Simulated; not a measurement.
# GaN: interstitial Si

What does interstitial Si do to the electrons of GaN (P6_3mc host)? The defect is relaxed in a supercell and its densities are compared with the perfect crystal's.

The COD entry's cell or inner coordinates are ideal or old and differ from later refinements, so a difference from it is no clean test against experiment.

Program: an electronic-structure code. Level of theory: DFT PBE, scalar-relativistic, plane waves, PAW. These are calculated values, not measurements.

## (1) The system as given

It takes space group P6_3mc (No. 186, hexagonal). The conventional cell has a = 3.180 Å, b = 3.180 Å, c = 5.166 Å, α = 90.00°, β = 90.00°, γ = 120.00°. Around Ga (site symmetry 3m) lie 4 N at 1.94 to 1.95 Å. N (site symmetry 3m) has 4 Ga at 1.94 to 1.95 Å in its first shell of neighbours.

Coordinates:

```cif
data_structure
_symmetry_space_group_name_H-M 'P6_3mc'
_symmetry_Int_Tables_number 186
_cell_length_a 3.1800
_cell_length_b 3.1800
_cell_length_c 5.1660
_cell_angle_alpha 90.000
_cell_angle_beta 90.000
_cell_angle_gamma 120.000
_cell_volume 45.24
loop_
_atom_site_label
_atom_site_type_symbol
_atom_site_symmetry_multiplicity
_atom_site_Wyckoff_symbol
_atom_site_fract_x
_atom_site_fract_y
_atom_site_fract_z
_atom_site_occupancy
Ga1 Ga 2 b 0.66667 0.33333 0.00000 1
N1 N 2 b 0.66667 0.33333 0.62500 1
```

The runs take a perfect supercell of 48 atoms; the defect goes to fractional position (0.750, 0.750, 0.333).

## (2) The perfect supercell

File input.yaml:

```yaml
crystal:
  lattice:
    - [-4.77, 2.753961, 5.166]
    - [4.77, -2.753961, 5.166]
    - [4.77, 8.261882, -5.166]
  atoms:
    - { symbol: Ga, position: [0.833333, 0.166667, 0.0] }
    - { symbol: Ga, position: [0.333333, 0.666667, 0.0] }
    - { symbol: Ga, position: [0.166666, 0.0, 0.166667] }
    - { symbol: Ga, position: [0.666666, 0.5, 0.166667] }
    - { symbol: Ga, position: [0.5, 0.833334, 0.333333] }
    - { symbol: Ga, position: [0.0, 0.333334, 0.333333] }
    - { symbol: Ga, position: [0.833333, 0.666667, 0.5] }
    - { symbol: Ga, position: [0.333333, 0.166667, 0.5] }
    - { symbol: Ga, position: [0.166666, 0.5, 0.666667] }
    - { symbol: Ga, position: [0.666666, 0.0, 0.666667] }
    - { symbol: Ga, position: [0.5, 0.333334, 0.833333] }
    - { symbol: Ga, position: [0.0, 0.833334, 0.833333] }
    - { symbol: Ga, position: [0.416667, 0.083333, 0.0] }
    - { symbol: Ga, position: [0.916667, 0.583333, 0.0] }
    - { symbol: Ga, position: [0.75, 0.916666, 0.166667] }
    - { symbol: Ga, position: [0.25, 0.416666, 0.166667] }
    - { symbol: Ga, position: [0.083334, 0.75, 0.333333] }
    - { symbol: Ga, position: [0.583334, 0.25, 0.333333] }
    - { symbol: Ga, position: [0.416667, 0.583333, 0.5] }
    - { symbol: Ga, position: [0.916667, 0.083333, 0.5] }
    - { symbol: Ga, position: [0.75, 0.416666, 0.666667] }
    - { symbol: Ga, position: [0.25, 0.916666, 0.666667] }
    - { symbol: Ga, position: [0.083334, 0.25, 0.833333] }
    - { symbol: Ga, position: [0.583334, 0.75, 0.833333] }
    - { symbol: "N", position: [0.020833, 0.354167, 0.0] }
    - { symbol: "N", position: [0.520833, 0.854167, 0.0] }
    - { symbol: "N", position: [0.354166, 0.1875, 0.166667] }
    - { symbol: "N", position: [0.854166, 0.6875, 0.166667] }
    - { symbol: "N", position: [0.6875, 0.020834, 0.333333] }
    - { symbol: "N", position: [0.1875, 0.520834, 0.333333] }
    - { symbol: "N", position: [0.020833, 0.854167, 0.5] }
    - { symbol: "N", position: [0.520833, 0.354167, 0.5] }
    - { symbol: "N", position: [0.354166, 0.6875, 0.666667] }
    - { symbol: "N", position: [0.854166, 0.1875, 0.666667] }
    - { symbol: "N", position: [0.6875, 0.520834, 0.833333] }
    - { symbol: "N", position: [0.1875, 0.020834, 0.833333] }
    - { symbol: "N", position: [0.604167, 0.270833, 0.0] }
    - { symbol: "N", position: [0.104167, 0.770833, 0.0] }
    - { symbol: "N", position: [0.9375, 0.104166, 0.166667] }
    - { symbol: "N", position: [0.4375, 0.604166, 0.166667] }
    - { symbol: "N", position: [0.270834, 0.9375, 0.333333] }
    - { symbol: "N", position: [0.770834, 0.4375, 0.333333] }
    - { symbol: "N", position: [0.604167, 0.770833, 0.5] }
    - { symbol: "N", position: [0.104167, 0.270833, 0.5] }
    - { symbol: "N", position: [0.9375, 0.604166, 0.666667] }
    - { symbol: "N", position: [0.4375, 0.104166, 0.666667] }
    - { symbol: "N", position: [0.270834, 0.4375, 0.833333] }
    - { symbol: "N", position: [0.770834, 0.9375, 0.833333] }
basis:
  ecutwfc: 420
  fft_grid_basis: typed
kpoints:
  mp_grid: { grid: [2, 2, 2] }
hamiltonian:
  xc: pbe
  pseudopotentials: { kind: paw }
scf:
  occupations: { method: gaussian, width: 0.05 }
output:
  forces: true
  stress: false
  eigenvalues: true
  bader: false
  write_density: true
  volumetric_format: npy
```

On the command line:

```bash
$ dft run input.yaml --threads 8 --pin off --max-ram 16384MiB --backend cpu --events-out ev --progress --plain --runs-dir out
```

The log of the run (excerpt; [...] marks lines left out):

```text
Warning: the atoms were moved onto the symmetric positions of the space group found under crystal.symmetry.tolerance 1.0e-5 (fractional; no operation is sought that the atoms, as they stand in a round, miss by more than twice it, and no atom is moved by as much as it), and the run uses [...]
Warning: RAYON_NUM_THREADS=8 ignored (pool sized by the plan → 8); use --threads N
[...]
Pseudopotentials: kind: paw
Pseudopotential: Ga, paw, valence charge 13, recommended cutoff 420 eV (normal), Ga.paw
Pseudopotential: N, paw, valence charge 5, recommended cutoff 420 eV (normal), N.paw
Functional definition: PBE
[...]
Crystal: 48 atoms, lattice volume = 542.901 Å³
Basis set: ecut = 420 eV, 10589 PW (Γ), exchange–correlation on 108×108×150 points (8 copies of the dense FFT grid, shifted against one another)
[...]
SCF iter   1: F=—  HF=-100029.517958 eV  |F-HF|=—  |Δ(HF+E_count)|=         —  Δρ=8.18e-4  dr2=1.87e-3  ethr=1.77e-3  ⟨swp⟩=5.8  Hψ=4628  notcnv=0  defer=34
[...]
SCF iter   6: F=-100029.524318 eV  HF=-100029.524318 eV  |F-HF|=4.67e-8  |Δ(HF+E_count)|=   2.52e-6  Δρ=3.86e-6  dr2=5.74e-8  ethr=2.31e-11  ⟨swp⟩=7.4  Hψ=5434  notcnv=0
[...]
SCF converged after 6 iterations
Free energy (F): -100029.524318 eV
[...]
E sigma→0 (E₀):  -100029.524318 eV
Fermi energy:    10.835394 eV
[...]
--- Forces (eV/Å), atoms counted from 1 ---
  atom   1  Ga     0.00134699    -0.00077769    -0.13712262
  atom   2  Ga     0.00134699    -0.00077769    -0.13712262
  atom   3  Ga     0.00134699    -0.00077769    -0.13712262
  atom   4  Ga     0.00134699    -0.00077769    -0.13712262
  atom   5  Ga     0.00134699    -0.00077769    -0.13712262
  atom   6  Ga     0.00134699    -0.00077769    -0.13712262
  atom   7  Ga     0.00134699    -0.00077769    -0.13712262
  atom   8  Ga     0.00134699    -0.00077769    -0.13712262
[...]
--- Band table (eV; the first three rows and the last of 5) ---
[...]
```

Wall time 5.3 s (8 threads of Arm Neoverse V2, shared host); peak memory 3.3 GiB.

## (3) Relaxing the defect cell

Atoms within 3.2 Å of the site are nudged at random by about 0.03 Å, and the nearest get small starting moments, so that symmetry and spin can break.

File input.yaml:

```yaml
crystal:
  lattice:
    - [-4.77, 2.753961, 5.166]
    - [4.77, -2.753961, 5.166]
    - [4.77, 8.261882, -5.166]
  atoms:
    - { symbol: Ga, position: [0.833333, 0.166667, 0.0] }
    - { symbol: Ga, position: [0.333333, 0.666667, 0.0] }
    - { symbol: Ga, position: [0.166666, 0.0, 0.166667] }
    - { symbol: Ga, position: [0.6680424606, 0.5054515602, 0.1682637954], spin: 0.5 }
    - { symbol: Ga, position: [0.5024151816, 0.8347087868, 0.3299228032], spin: 0.5 }
    - { symbol: Ga, position: [0.0, 0.333334, 0.333333] }
    - { symbol: Ga, position: [0.8295722693, 0.6559890341, 0.498557464], spin: 0.5 }
    - { symbol: Ga, position: [0.333333, 0.166667, 0.5] }
    - { symbol: Ga, position: [0.166666, 0.5, 0.666667] }
    - { symbol: Ga, position: [0.666666, 0.0, 0.666667] }
    - { symbol: Ga, position: [0.5, 0.333334, 0.833333] }
    - { symbol: Ga, position: [0.0, 0.833334, 0.833333] }
    - { symbol: Ga, position: [0.416667, 0.083333, 0.0] }
    - { symbol: Ga, position: [0.916667, 0.583333, 0.0] }
    - { symbol: Ga, position: [0.7518824968, 0.9246630016, 0.1723266365] }
    - { symbol: Ga, position: [0.25, 0.416666, 0.166667] }
    - { symbol: Ga, position: [0.08154017, 0.7512652575, 0.3325697264] }
    - { symbol: Ga, position: [0.583334, 0.25, 0.333333] }
    - { symbol: Ga, position: [0.416667, 0.583333, 0.5] }
    - { symbol: Ga, position: [0.9222731146, 0.0802067534, 0.5047827548] }
    - { symbol: Ga, position: [0.75, 0.416666, 0.666667] }
    - { symbol: Ga, position: [0.25, 0.916666, 0.666667] }
    - { symbol: Ga, position: [0.083334, 0.25, 0.833333] }
    - { symbol: Ga, position: [0.583334, 0.75, 0.833333] }
    - { symbol: "N", position: [0.020833, 0.354167, 0.0] }
    - { symbol: "N", position: [0.520833, 0.854167, 0.0] }
    - { symbol: "N", position: [0.354166, 0.1875, 0.166667] }
    - { symbol: "N", position: [0.8507647624, 0.6939462533, 0.1661199808], spin: 0.5 }
    - { symbol: "N", position: [0.6881657005, 0.0205357259, 0.3337933523], spin: 0.5 }
    - { symbol: "N", position: [0.1875, 0.520834, 0.333333] }
    - { symbol: "N", position: [0.022677027, 0.8598078389, 0.5001243542] }
    - { symbol: "N", position: [0.520833, 0.354167, 0.5] }
    - { symbol: "N", position: [0.354166, 0.6875, 0.666667] }
    - { symbol: "N", position: [0.854166, 0.1875, 0.666667] }
    - { symbol: "N", position: [0.6875, 0.520834, 0.833333] }
    - { symbol: "N", position: [0.1875, 0.020834, 0.833333] }
    - { symbol: "N", position: [0.604167, 0.270833, 0.0] }
    - { symbol: "N", position: [0.104167, 0.770833, 0.0] }
    - { symbol: "N", position: [0.9375, 0.104166, 0.166667] }
    - { symbol: "N", position: [0.4381205634, 0.6078329116, 0.1663280869] }
    - { symbol: "N", position: [0.270834, 0.9375, 0.333333] }
    - { symbol: "N", position: [0.7758546654, 0.4363263154, 0.3318028817] }
    - { symbol: "N", position: [0.6044073932, 0.7707564314, 0.5040675645] }
    - { symbol: "N", position: [0.104167, 0.270833, 0.5] }
    - { symbol: "N", position: [0.9375, 0.604166, 0.666667] }
    - { symbol: "N", position: [0.4375, 0.104166, 0.666667] }
    - { symbol: "N", position: [0.270834, 0.4375, 0.833333] }
    - { symbol: "N", position: [0.770834, 0.9375, 0.833333] }
    - { symbol: Si, position: [0.7507506008, 0.7502592463, 0.3311598132], spin: 0.5 }
magnetization:
  spin_polarized: true
basis:
  ecutwfc: 420
  fft_grid_basis: typed
kpoints:
  mp_grid: { grid: [2, 2, 2] }
hamiltonian:
  xc: pbe
  pseudopotentials: { kind: paw }
scf:
  occupations: { method: gaussian, width: 0.05 }
output:
  forces: true
  stress: false
  eigenvalues: false
  bader: false
  write_density: false
  volumetric_format: npy
  populations: true
relax:
  adjacent_minimum: "off"
  max_steps: 30
  f_tol: 0.05
```

On the command line:

```bash
$ dft run input.yaml --threads 8 --pin off --max-ram 16384MiB --backend cpu --events-out ev --progress --plain --runs-dir out
```

The log of the run:

```text
settings of this run that can trade accuracy for cost: output.eigenvalues: false. Do not mix this run's numbers with those of runs without the same settings; the input reference describes each key
Warning: RAYON_NUM_THREADS=8 ignored (pool sized by the plan → 8); use --threads N
Engine: dft, aarch64-unknown-linux-gnu
[... 3 set-up lines as earlier in the session ...]
Pseudopotential: Si, paw, valence charge 4, recommended cutoff 420 eV (normal), Si.paw
[... 1 set-up line as earlier in the session ...]
  parameter kappa = 0.804
  parameter beta = 0.06672455060314922
  exchange = pbe_x(kappa = kappa, mu = beta*pi^2/3)
  correlation = pbe_c(beta = beta)
Crystal: 49 atoms, lattice volume = 542.901 Å³
Basis set: ecut = 420 eV, 10589 PW (Γ), exchange–correlation on 108×108×150 points (8 copies of the dense FFT grid, shifted against one another)
Bands: 269, of which v1, the nominal top of the filled ones, is band 218 counted from 1 (217 counted from 0)
Symmetry: 1 space group operations
Space group: P1 (ITA 1), of the structure as read, at distance tolerance 8.2e-5 Å
Magnetic group: BNS 1.1 (UNI 1), of the structure as read, at distance tolerance 8.2e-5 Å
k-points: 8
Non-local potential: Ga, projectors of the file, l = 0: 2, l = 1: 2, l = 2: 3, l = 3: 1
Non-local potential: N, projectors of the file, l = 0: 2, l = 1: 2, l = 2: 1
Non-local potential: Si, projectors of the file, l = 0: 2, l = 1: 2, l = 2: 2
PAW form: soft (Blöchl's): semilocal exchange-correlation on the pseudo side does not see the compensation charge
PAW one-centre angular grid: Ga, 590 points (default); XC on 64 Gauss nodes
PAW one-centre angular grid: N, 110 points (default); XC on 64 Gauss nodes
PAW one-centre angular grid: Si, 110 points (default); XC on 64 Gauss nodes
Initial density: superposition of atomic densities (chi_scale 0.1, normalization cell, long waves kept (reshape's long-wave potential 0.13 eV rms))
Starting moments: Σ|m| = 3 μB on 6 of 49 sites
Initial wavefunctions: pseudopotential atomic-orbital guess
Functional: x = pbe(κ = 0.804, μ = 0.2195149727645171), c = pbe(β = 0.06672455060314922)
SCF iter   1: F=—  HF=-100667.417406 eV  |F-HF|=—  |Δ(HF+E_count)|=         —  Δρ=5.85e-2 (↑5.27e-2 ↓5.85e-2)  dr2=6.12e1  dr2_m=1.73e0  M=0.593 μB ∫|m|=0.779 μB  β_m=0.30  ethr=3.10e-3  ⟨swp⟩=5.8  Hψ=15715  notcnv=0  defer=135
preconditioner: auto → Kerker (q_TF=auto, 2.630 Å⁻¹)  [metal: Δε(μ)=0.011 eV  Ē_g=16.866 eV  σ=0.050 eV  W_gap=0.13  n_scr=166 (ndim 8)  ℏωp=33.3 eV  f_vac=0.000  D(μ)=5.39/eV (n_scr^D=28)]
spin=Collinear: Kerker preconditioning applied to the charge; magnetization (m = ρ↑ − ρ↓) channel mixes plain (no charge-response kernel on spin).
SCF iter   2: F=—  HF=-100656.970875 eV  |F-HF|=—  |Δ(HF+E_count)|=    1.04e1  Δρ=3.75e-2 (↑3.32e-2 ↓3.75e-2)  dr2=2.49e1  dr2_m=8.76e-1  M=0.514 μB ∫|m|=0.668 μB  β_m=0.30  ethr=3.10e-3  ⟨swp⟩=2.0  Hψ=5840  notcnv=0  defer=705
SCF iter   3: F=—  HF=-100651.152680 eV  |F-HF|=—  |Δ(HF+E_count)|=    5.82e0  Δρ=1.77e-2 (↑1.62e-2 ↓1.77e-2)  dr2=3.77e0  dr2_m=4.46e-1  M=0.505 μB ∫|m|=0.609 μB  β_m=0.30  ethr=3.10e-3  ⟨swp⟩=2.9  Hψ=7225  notcnv=0  defer=705
SCF iter   4: F=—  HF=-100650.584489 eV  |F-HF|=—  |Δ(HF+E_count)|=   5.68e-1  Δρ=7.94e-3 (↑7.94e-3 ↓7.57e-3)  dr2=3.31e-1  dr2_m=2.29e-1  M=0.486 μB ∫|m|=0.547 μB  β_m=0.30  ethr=8.65e-4  ⟨swp⟩=2.6  Hψ=5265  notcnv=0  defer=695
SCF iter   5: F=—  HF=-100650.638744 eV  |F-HF|=—  |Δ(HF+E_count)|=   5.43e-2  Δρ=6.10e-3 (↑6.10e-3 ↓5.61e-3)  dr2=1.73e-1  dr2_m=1.18e-1  M=0.455 μB ∫|m|=0.502 μB  β_m=0.30  ethr=7.58e-5  ⟨swp⟩=2.0  Hψ=3923  notcnv=0  defer=695
SCF iter   6: F=—  HF=-100650.693636 eV  |F-HF|=—  |Δ(HF+E_count)|=   5.49e-2  Δρ=3.62e-3 (↑3.49e-3 ↓3.62e-3)  dr2=2.59e-2  dr2_m=6.00e-2  M=0.461 μB ∫|m|=0.499 μB  β_m=0.30  ethr=3.96e-5  ⟨swp⟩=2.0  Hψ=7218  notcnv=0  defer=695
[... 118 lines left out ...]
    - { symbol: Ga, position: [0.9146248128844017, 0.09740458647018241, 0.5056517892828931] }
    - { symbol: Ga, position: [0.744205237047604, 0.41323169472359156, 0.671335614515194] }
    - { symbol: Ga, position: [0.24184289585533372, 0.9163650517305909, 0.6702789842585692] }
    - { symbol: Ga, position: [0.07518323392913101, 0.2469680309523029, 0.8326924366008159] }
    - { symbol: Ga, position: [0.5757966068970402, 0.747758004175782, 0.8339676162123904] }
    - { symbol: N, position: [0.010240319942491749, 0.3525122817550611, -0.002949434052620062] }
    - { symbol: N, position: [0.51068063090779, 0.8535761581247321, -0.002402202344676363] }
    - { symbol: N, position: [0.3578990554501694, 0.19220672727299426, 0.1642050093162186] }
    - { symbol: N, position: [0.7997754696020718, 0.6698220273720203, 0.13654908664306892] }
    - { symbol: N, position: [0.7044661470407382, 0.06320636166685697, 0.33336652073457773] }
    - { symbol: N, position: [0.20208543187898195, 0.5041290634328139, 0.332876742151475] }
    - { symbol: N, position: [-0.005697895155024696, 0.8673362777486834, 0.5322023457999865] }
    - { symbol: N, position: [0.5266602269416607, 0.3613363785945422, 0.5025969189682367] }
    - { symbol: N, position: [0.34604970877958985, 0.6887323328212609, 0.6696171384199973] }
    - { symbol: N, position: [0.8458697833721625, 0.18966615424486252, 0.6694602750629314] }
    - { symbol: N, position: [0.676355313668582, 0.518543698361932, 0.8305100761343935] }
    - { symbol: N, position: [0.17996682045995926, 0.021699437501914665, 0.8367728365640753] }
    - { symbol: N, position: [0.5952136949216441, 0.2524838502401916, -0.011091567344520978] }
    - { symbol: N, position: [0.09795021605426601, 0.7714932804630357, 0.00292555056065838] }
    - { symbol: N, position: [0.9438632716260629, 0.10498595591205029, 0.16633099867210785] }
    - { symbol: N, position: [0.4155377949419749, 0.5988731074473568, 0.15901035844059297] }
    - { symbol: N, position: [0.3226293794707312, 0.9499163881234582, 0.33300061498327627] }
    - { symbol: N, position: [0.7907611820773455, 0.4779535274195105, 0.33376691790725804] }
    - { symbol: N, position: [0.5883039996795596, 0.7730554934022409, 0.5074778913034609] }
    - { symbol: N, position: [0.1106368695396021, 0.27184366485179695, 0.5003146826871403] }
    - { symbol: N, position: [0.9393948435631969, 0.5965981173756507, 0.6783009258825463] }
    - { symbol: N, position: [0.42779951227533813, 0.1017074439520253, 0.6636831926325168] }
    - { symbol: N, position: [0.2652396164402397, 0.43371910600639124, 0.8334627675099333] }
    - { symbol: N, position: [0.7651879138057286, 0.9336281469465919, 0.8331755357667747] }
    - { symbol: Si, position: [0.8712477267916635, 0.7352738154311622, 0.33494511096409896] }
--- Löwdin populations: 49 sites ---
  site symbol       q [e]    m [muB]
     0     Ga     12.2189    -0.0000
     1     Ga     12.2189    -0.0000
     2     Ga     12.2197     0.0000
     3     Ga     12.2307    -0.0000
     4     Ga     12.3820    -0.0000
     5     Ga     12.2248    -0.0000
     6     Ga     12.2308    -0.0000
     7     Ga     12.2201     0.0000
     8     Ga     12.2189    -0.0000
     9     Ga     12.2188     0.0000
    10     Ga     12.2182    -0.0000
    11     Ga     12.2183    -0.0000
    12     Ga     12.2284    -0.0000
    13     Ga     12.2370    -0.0000
    14     Ga     12.2391     0.0000
    15     Ga     12.2309    -0.0000
    16     Ga     12.4866    -0.0000
    17     Ga     12.2302     0.0000
    18     Ga     12.2312     0.0000
    19     Ga     12.2400     0.0000
    20     Ga     12.2288    -0.0000
    21     Ga     12.2374     0.0000
    22     Ga     12.2157    -0.0000
    23     Ga     12.2160    -0.0000
    24      N      5.7426     0.0000
    25      N      5.7380    -0.0000
    26      N      5.7429    -0.0000
    27      N      5.7812     0.0000
    28      N      5.7398    -0.0000
    29      N      5.7373    -0.0000
    30      N      5.7824     0.0000
    31      N      5.7427     0.0000
    32      N      5.7422    -0.0000
    33      N      5.7378    -0.0000
    34      N      5.7421     0.0000
    35      N      5.7419     0.0000
    36      N      5.7411     0.0000
    37      N      5.7365    -0.0000
    38      N      5.7333    -0.0000
    39      N      5.7434    -0.0000
    40      N      5.7180    -0.0000
    41      N      5.7321    -0.0000
    42      N      5.7432    -0.0000
    43      N      5.7331    -0.0000
    44      N      5.7412     0.0000
    45      N      5.7360    -0.0000
    46      N      5.7413    -0.0000
    47      N      5.7411    -0.0000
    48     Si      3.2899     0.0000
  spilling = 0.002426 (of n_electrons = 436.000000)
settings of this run that can trade accuracy for cost: output.eigenvalues: false. Do not mix this run's numbers with those of runs without the same settings; the input reference describes each key
```

It took 9.5 min on 8 threads of Arm Neoverse V2, shared host; peak memory 5.8 GiB.

```tsv
step	energy from step 1 (eV)	largest force component (eV/Å)
1	0.000	6.596
2	-2.866	2.716
3	-3.798	2.421
4	-4.315	0.898
5	-4.985	1.261
6	-5.262	1.854
7	-5.655	1.069
8	-5.877	0.292
9	-5.918	0.158
10	-5.923	0.215
11	-5.930	0.058
12	-5.931	0.040
13	-5.932	0.049
14	-5.932	0.044
15	-5.934	0.062
16	-5.937	0.090
17	-5.959	0.117
18	-6.018	0.469
19	-5.966	1.968
20	-6.089	0.239
21	-6.147	0.301
22	-6.190	0.254
23	-6.202	0.187
24	-6.205	0.180
25	-6.210	0.053
26	-6.210	0.028
```

(Continued in part 2 of 4.)
